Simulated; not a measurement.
**GeH₃O (doublet): correlated methods under varied settings at distance Ge1–O2 = 1.604 Å**

What do other methods and options give for GeH₃O (doublet) at this geometry, and how long do they take?

The runs use an electronic-structure code, Gaussian basis; the settings change from run to run.

25 further runs of the same task are left out: 2 for a mislabelled method, 19 that didn't finish, 4 set aside as unsound or not needed.

### 1 The geometry

The geometry derives from a PBE0/def2-TZVP stationary point (not a proven minimum). One bond is set to the value named and the two fragments are kept rigid. No spin-orbit coupling is included. The filled d shell of Ge may be among the frozen orbitals whatever the setting's name suggests; the logs give the count.

5 atoms, charge 0, spin multiplicity 2.

Atoms are counted from 1 here; the program's logs count them from 0.

Bond lengths: Ge1–O2 1.604 Å, Ge1–H3 1.557 Å, Ge1–H4 1.546 Å, O2–H5 0.960 Å. Angles: O2–Ge1–H3 109.0°, O2–Ge1–H4 103.7°, H3–Ge1–H4 111.8°, Ge1–O2–H5 112.6°.

### 2 CASSCF(1,2)/6-31G

File in.yaml:

```yaml
crystal:
  periodic: [false, false, false]
  atoms:
    - {symbol: Ge, position_ang: [-0.033308, -0.011969, 0.290389]}
    - {symbol: O, position_ang: [0.070743, 0.099253, -1.306364]}
    - {symbol: H, position_ang: [0.753239, -1.270291, 0.762121]}
    - {symbol: H, position_ang: [0.621241, 1.295086, 0.792438]}
    - {symbol: H, position_ang: [-0.096989, -0.737732, -1.745875]}
basis:
  gaussian: {orbitals: 6-31G}
magnetization: {spin_polarized: false, initial_magnetization: 1}
correlation: {active_space: {window: {electrons: 1, orbitals: 2}}}
output: {forces: true}
```

Started as:

```sh
$ dft run in.yaml --threads 1 --pin off --events-out ev --progress --plain --max-ram 2393MiB
```

The log of the run:

```text
Functional definition: HF
  name "HF"
  cite "Fock, Z. Phys. 61, 126 (1930) doi:10.1007/BF01340294"
  parent pbe
  exchange = exact_x
  correlation = 0
426 factors; integrals over basis functions are off by at most 4.3e-4 eV
mean field evaluation 1: about -58544.3655 eV, gradient 3.1e1 eV
mean field evaluation 2: about -58544.3725 eV, gradient 3.1e1 eV
mean field evaluation 4: about -58546.4209 eV, gradient 2.2e0 eV
mean field evaluation 8: about -58546.4436 eV, gradient 1.4e-1 eV
mean field -58546.44365573 eV, -2151.5421201434 hartree, gradient 2.2e-6 eV, S^2 0.750000; 0 other end points of the search recorded, 0 dependent functions left out
reference -58546.44365573 eV, -2151.5421201434 hartree; 22, 21 occupied and 22, 23 virtual orbitals, 426 factors
state -58546.44365573 eV, -2151.5421201434 hartree
the calculation of the forces begins
Total energy: -58546.44365573 eV, -2151.5421201434 hartree
Atom 0 at    -0.033308    -0.011969     0.290389 Å, force    -0.050252     0.492080     8.388157 eV/Å
Atom 1 at     0.070743     0.099253    -1.306364 Å, force    -0.032833    -1.327555    -7.776699 eV/Å
Atom 2 at     0.753239    -1.270291     0.762121 Å, force    -0.026206    -0.017009     0.107476 eV/Å
Atom 3 at     0.621241     1.295086     0.792438 Å, force    -0.120392    -0.123821     0.265631 eV/Å
Atom 4 at    -0.096989    -0.737732    -1.745875 Å, force     0.229683     0.976305    -0.984565 eV/Å
Dipole moment:    -0.159789    -0.394069     0.125001 e Å
```

Wall time 1.1 s (1 thread of Arm Neoverse V1, shared host).

From the report: 2 determinants; active occupations 1.00, 0.00. With so small a space the active step adds no correlation: the energy is the mean field's.

### 3 CCSD on ROHF/cc-pVDZ

in.yaml, as its differences from that of step 2:

```diff
@@ -9,5 +9,4 @@
 basis:
-  gaussian: {orbitals: 6-31G}
+  gaussian: {orbitals: cc-pVDZ}
 magnetization: {spin_polarized: false, initial_magnetization: 1}
-correlation: {active_space: {window: {electrons: 1, orbitals: 2}}}
-output: {forces: true}
+correlation: {method: ccsd, electrons: outside_noble_gas}
```

Launched as before.

The log of the run (excerpt; [...] marks lines left out):

```text
Functional definition: HF
  name "HF"
  cite "Fock, Z. Phys. 61, 126 (1930) doi:10.1007/BF01340294"
  parent pbe
[...]
587 factors; integrals over basis functions are off by at most 1.1e-3 eV
[...]
mean field -58556.12343028 eV, -2151.8978452969 hartree, gradient 1.9e-6 eV, S^2 0.750000; 0 other end points of the search recorded, 0 dependent functions left out
15 core orbitals not correlated: weight in the atoms' cores, before any rotation towards them, 0.971 or more for the frozen orbitals, at most 0.027 for the correlated occupied ones
reference -58556.12343028 eV, -2151.8978452969 hartree; 7, 6 occupied and 34, 35 virtual orbitals, 587 factors
second order -7.42264504 eV of doubles, -0.02587218 eV of singles
cycle   1  -7.77341042 eV  change   -3.2e-1 eV  update   7.1e-2
[...]
cycle  11  -8.06514334 eV  change   -7.8e-6 eV  update   6.8e-6
Total energy: -58564.18857363 eV, -2152.1942338480 hartree
```

Run time: 2 s. Hardware: 1 thread of Arm Neoverse V1, shared host.

From the report: correlation -8.0651 eV; T1 0.017; largest double amplitude 0.03.

### 4 NEVPT2(7,5)/6-31G

in.yaml, as its differences from that of step 3:

```diff
@@ -9,4 +9,7 @@
 basis:
-  gaussian: {orbitals: cc-pVDZ}
+  gaussian: {orbitals: 6-31G}
 magnetization: {spin_polarized: false, initial_magnetization: 1}
-correlation: {method: ccsd, electrons: outside_noble_gas}
+hamiltonian: {pseudopotentials: {relativity: scalar}}
+correlation: {method: sc_nevpt2, electrons: outside_noble_gas, active_space: {window: {electrons: 7, orbitals: 5}, states: [{multiplicity: 2, weights: [0.5, 1, 0.5]}], root: 0}}
+scf: {lower_state_search: light}
+output: {forces: true}
```

Same command.

The log of the run (excerpt; [...] marks lines left out):

```text
Functional definition: HF
  name "HF"
  cite "Fock, Z. Phys. 61, 126 (1930) doi:10.1007/BF01340294"
  parent pbe
[...]
796 factors; integrals over basis functions are off by at most 9.0e-8 eV
[...]
mean field -59020.48193605 eV, -2168.9627056305 hartree, gradient 7.9e-6 eV, S^2 0.750000; 0 other end points of the search recorded, 0 dependent functions left out
reference -59020.48193605 eV, -2168.9627056305 hartree; 22, 21 occupied and 22, 23 virtual orbitals, 796 factors
state -59020.47013703 eV, -2168.9622720242 hartree
state -59015.67798817 eV, -2168.7861638020 hartree
state -59014.50183042 eV, -2168.7429408019 hartree
state -59020.47013703 eV, -2168.9622720242 hartree; corrected -59025.08453611 eV, -2169.1318480627 hartree
state -59015.67798817 eV, -2168.7861638020 hartree; corrected -59020.73088053 eV, -2168.9718541711 hartree
state -59014.50183042 eV, -2168.7429408019 hartree; corrected -59019.77042662 eV, -2168.9365581412 hartree
[...]
Total energy: -59025.08453611 eV, -2169.1318480627 hartree
Relativity: scalar
Atom 0 at    -0.033308    -0.011969     0.290389 Å, force    -0.403457     0.273066     9.106647 eV/Å
Atom 1 at     0.070743     0.099253    -1.306364 Å, force     0.421391     0.275549    -7.965900 eV/Å
Atom 2 at     0.753239    -1.270291     0.762121 Å, force     0.098341    -0.104641     0.152573 eV/Å
Atom 3 at     0.621241     1.295086     0.792438 Å, force    -0.035428    -0.054503     0.204485 eV/Å
Atom 4 at    -0.096989    -0.737732    -1.745875 Å, force    -0.080847    -0.389471    -1.497805 eV/Å
Dipole moment:    -0.103973    -0.372147     0.006384 e Å
```

It took 5 s on 1 thread of Arm Neoverse V1, shared host.

From the report: 50 determinants; active occupations (of the averaged states) 1.99, 1.98, 1.75, 0.77, 0.50.

### 5 HF/def2-SVP

File in.yaml:

```yaml
crystal:
  periodic: [false, false, false]
  atoms:
    - {symbol: Ge, position_ang: [-0.033308, -0.011969, 0.290389]}
    - {symbol: O, position_ang: [0.070743, 0.099253, -1.306364]}
    - {symbol: H, position_ang: [0.753239, -1.270291, 0.762121]}
    - {symbol: H, position_ang: [0.621241, 1.295086, 0.792438]}
    - {symbol: H, position_ang: [-0.096989, -0.737732, -1.745875]}
basis:
  gaussian: {orbitals: def2-SVP}
magnetization: {spin_polarized: false, initial_magnetization: 1}
hamiltonian: {xc: hf}
output: {orbitals: {seedname: orbitals}}
```

The command is unchanged.

The log of the run:

```text
Functional definition: HF
  name "HF"
  cite "Fock, Z. Phys. 61, 126 (1930) doi:10.1007/BF01340294"
  parent pbe
  exchange = exact_x
  correlation = 0
595 factors; integrals over basis functions are off by at most 1.2e-3 eV
mean field evaluation 1: about -58546.0586 eV, gradient 3.1e1 eV
mean field evaluation 2: about -58546.0611 eV, gradient 3.1e1 eV
mean field evaluation 4: about -58548.1403 eV, gradient 2.5e0 eV
mean field evaluation 8: about -58548.1717 eV, gradient 1.6e-1 eV
mean field -58548.17186655 eV, -2151.6056307196 hartree, gradient 1.9e-5 eV, S^2 0.750000; 0 other end points of the search recorded, 0 dependent functions left out
reference -58548.17186655 eV, -2151.6056307196 hartree; 22, 21 occupied and 39, 40 virtual orbitals, 595 factors
Total energy: -58548.17186655 eV, -2151.6056307196 hartree
```

Run time: 0.6 s. Hardware: 1 thread of Arm Neoverse V1, shared host.

### 6 CCSD on UHF/6-31G

in.yaml, as its differences from that of step 5:

```diff
@@ -9,5 +9,5 @@
 basis:
-  gaussian: {orbitals: def2-SVP}
-magnetization: {spin_polarized: false, initial_magnetization: 1}
-hamiltonian: {xc: hf}
-output: {orbitals: {seedname: orbitals}}
+  gaussian: {orbitals: 6-31G}
+magnetization: {spin_polarized: true, initial_magnetization: 1}
+correlation: {method: ccsd, electrons: valence}
+scf: {omitted_lower_state_checks: [cluster_reference]}
```

Launched as before.

The log of the run (excerpt; [...] marks lines left out):

```text
Functional definition: HF
  name "HF"
  cite "Fock, Z. Phys. 61, 126 (1930) doi:10.1007/BF01340294"
  parent pbe
[...]
426 factors; integrals over basis functions are off by at most 4.3e-4 eV
[...]
mean field -58546.46783191 eV, -2151.5430086014 hartree, gradient 1.4e-6 eV, S^2 0.752448; 0 other end points of the search recorded, 0 dependent functions left out
10 core orbitals not correlated: weight in the atoms' cores, before any rotation towards them, 1.000 or more for the frozen orbitals, at most 0.000 for the correlated occupied ones
reference -58546.46783191 eV, -2151.5430086014 hartree; 12, 11 occupied and 22, 23 virtual orbitals, 426 factors
second order -8.91139326 eV of doubles, -0.00000000 eV of singles
cycle   1  -8.62605010 eV  change    2.9e-1 eV  update   7.4e-2
[...]
cycle  10  -8.97308243 eV  change    1.2e-5 eV  update   1.6e-5
Total energy: -58555.44091434 eV, -2151.8727632986 hartree
Checks for a lower state left out: cluster_reference
```

Run time: 1.3 s. Hardware: 1 thread of Arm Neoverse V1, shared host.

From the report: ⟨S²⟩ of the determinant 0.752 (pure doublet: 0.75); correlation -8.9731 eV; T1 0.012; largest double amplitude 0.03.

### 7 BCCD(T)/cc-pVDZ

in.yaml, as its differences from that of step 6:

```diff
@@ -9,5 +9,5 @@
 basis:
-  gaussian: {orbitals: 6-31G}
+  gaussian: {orbitals: cc-pVDZ}
 magnetization: {spin_polarized: true, initial_magnetization: 1}
-correlation: {method: ccsd, electrons: valence}
-scf: {omitted_lower_state_checks: [cluster_reference]}
+hamiltonian: {xc: {name: PBE}}
+correlation: {method: bccd_t, electrons: outside_noble_gas}
```

The command is unchanged.

The log of the run (excerpt; [...] marks lines left out):

```text
Functional definition: PBE
  name "PBE"
  cite "Perdew, Burke & Ernzerhof, Phys. Rev. Lett. 77, 3865 (1996) doi:10.1103/PhysRevLett.77.3865"
  parent pbe
[...]
587 factors; integrals over basis functions are off by at most 1.1e-3 eV
[...]
mean field -58600.70335062 eV, -2153.5361271521 hartree, gradient 4.8e-6 eV, S^2 0.751008; 0 other end points of the search recorded, 0 dependent functions left out
15 core orbitals not correlated: weight in the atoms' cores, before any rotation towards them, 0.968 or more for the frozen orbitals, at most 0.029 for the correlated occupied ones
reference -58555.27141028 eV, -2151.8665341394 hartree; 7, 6 occupied and 34, 35 virtual orbitals, 587 factors
second order -7.87786936 eV of doubles, -0.44326988 eV of singles
cycle   1  -8.31469656 eV  change   -4.0e-3 eV  update   8.0e-2
[...]
cycle  10  -8.60553199 eV  change    9.4e-6 eV  update   1.4e-5
perturbative correction -0.17936549 eV, -0.0065915602 hartree
Total energy: -58564.05630776 eV, -2152.1893731672 hartree
```

Run time: 3.4 s. Hardware: 1 thread of Arm Neoverse V1, shared host.

From the report: ⟨S²⟩ of the determinant 0.751 (pure doublet: 0.75); correlation -8.7849 eV; largest double amplitude 0.03.

### 8 All runs side by side

Where basis and cores are those of an earlier UCCSDT(Q)/cc-pVDZ run (-58564.3897 eV), and the state is the same kind, the miss against it is given.

```tsv
level	correlated	functions	energy (eV)	from UCCSDT(Q) (meV)	time
CASSCF(1,2)/6-31G		44	-58546.4437		1.1 s
CCSD on ROHF/cc-pVDZ	outside noble gas	56	-58564.1886	201.1	2 s
NEVPT2(7,5)/6-31G (lowest root of an average, relativity set)	outside noble gas	44	-59025.0845		5 s
HF/def2-SVP		61	-58548.1719		0.6 s
CCSD on UHF/6-31G	valence	44	-58555.4409		1.3 s
BCCD(T)/cc-pVDZ (on PBE orbitals)	outside noble gas	56	-58564.0563	333.4	3.4 s
```

### 9 Results

```
quantity                                                               value
    runs                                                                   6
quickest                                                  HF/def2-SVP, 0.6 s
 slowest  NEVPT2(7,5)/6-31G (lowest root of an average, relativity set), 5 s
```

**Reading.** Total energies in different bases, with other cores or another treatment of relativity can't be set against each other. NEVPT2(7,5)/6-31G (lowest root of an average, relativity set) took 8 times as long as HF/def2-SVP; the jobs differ in more than the method. Among the correlated runs with a miss given, it spans +201 to +333 meV. Cores frozen from Kohn-Sham orbitals shift the total energy.
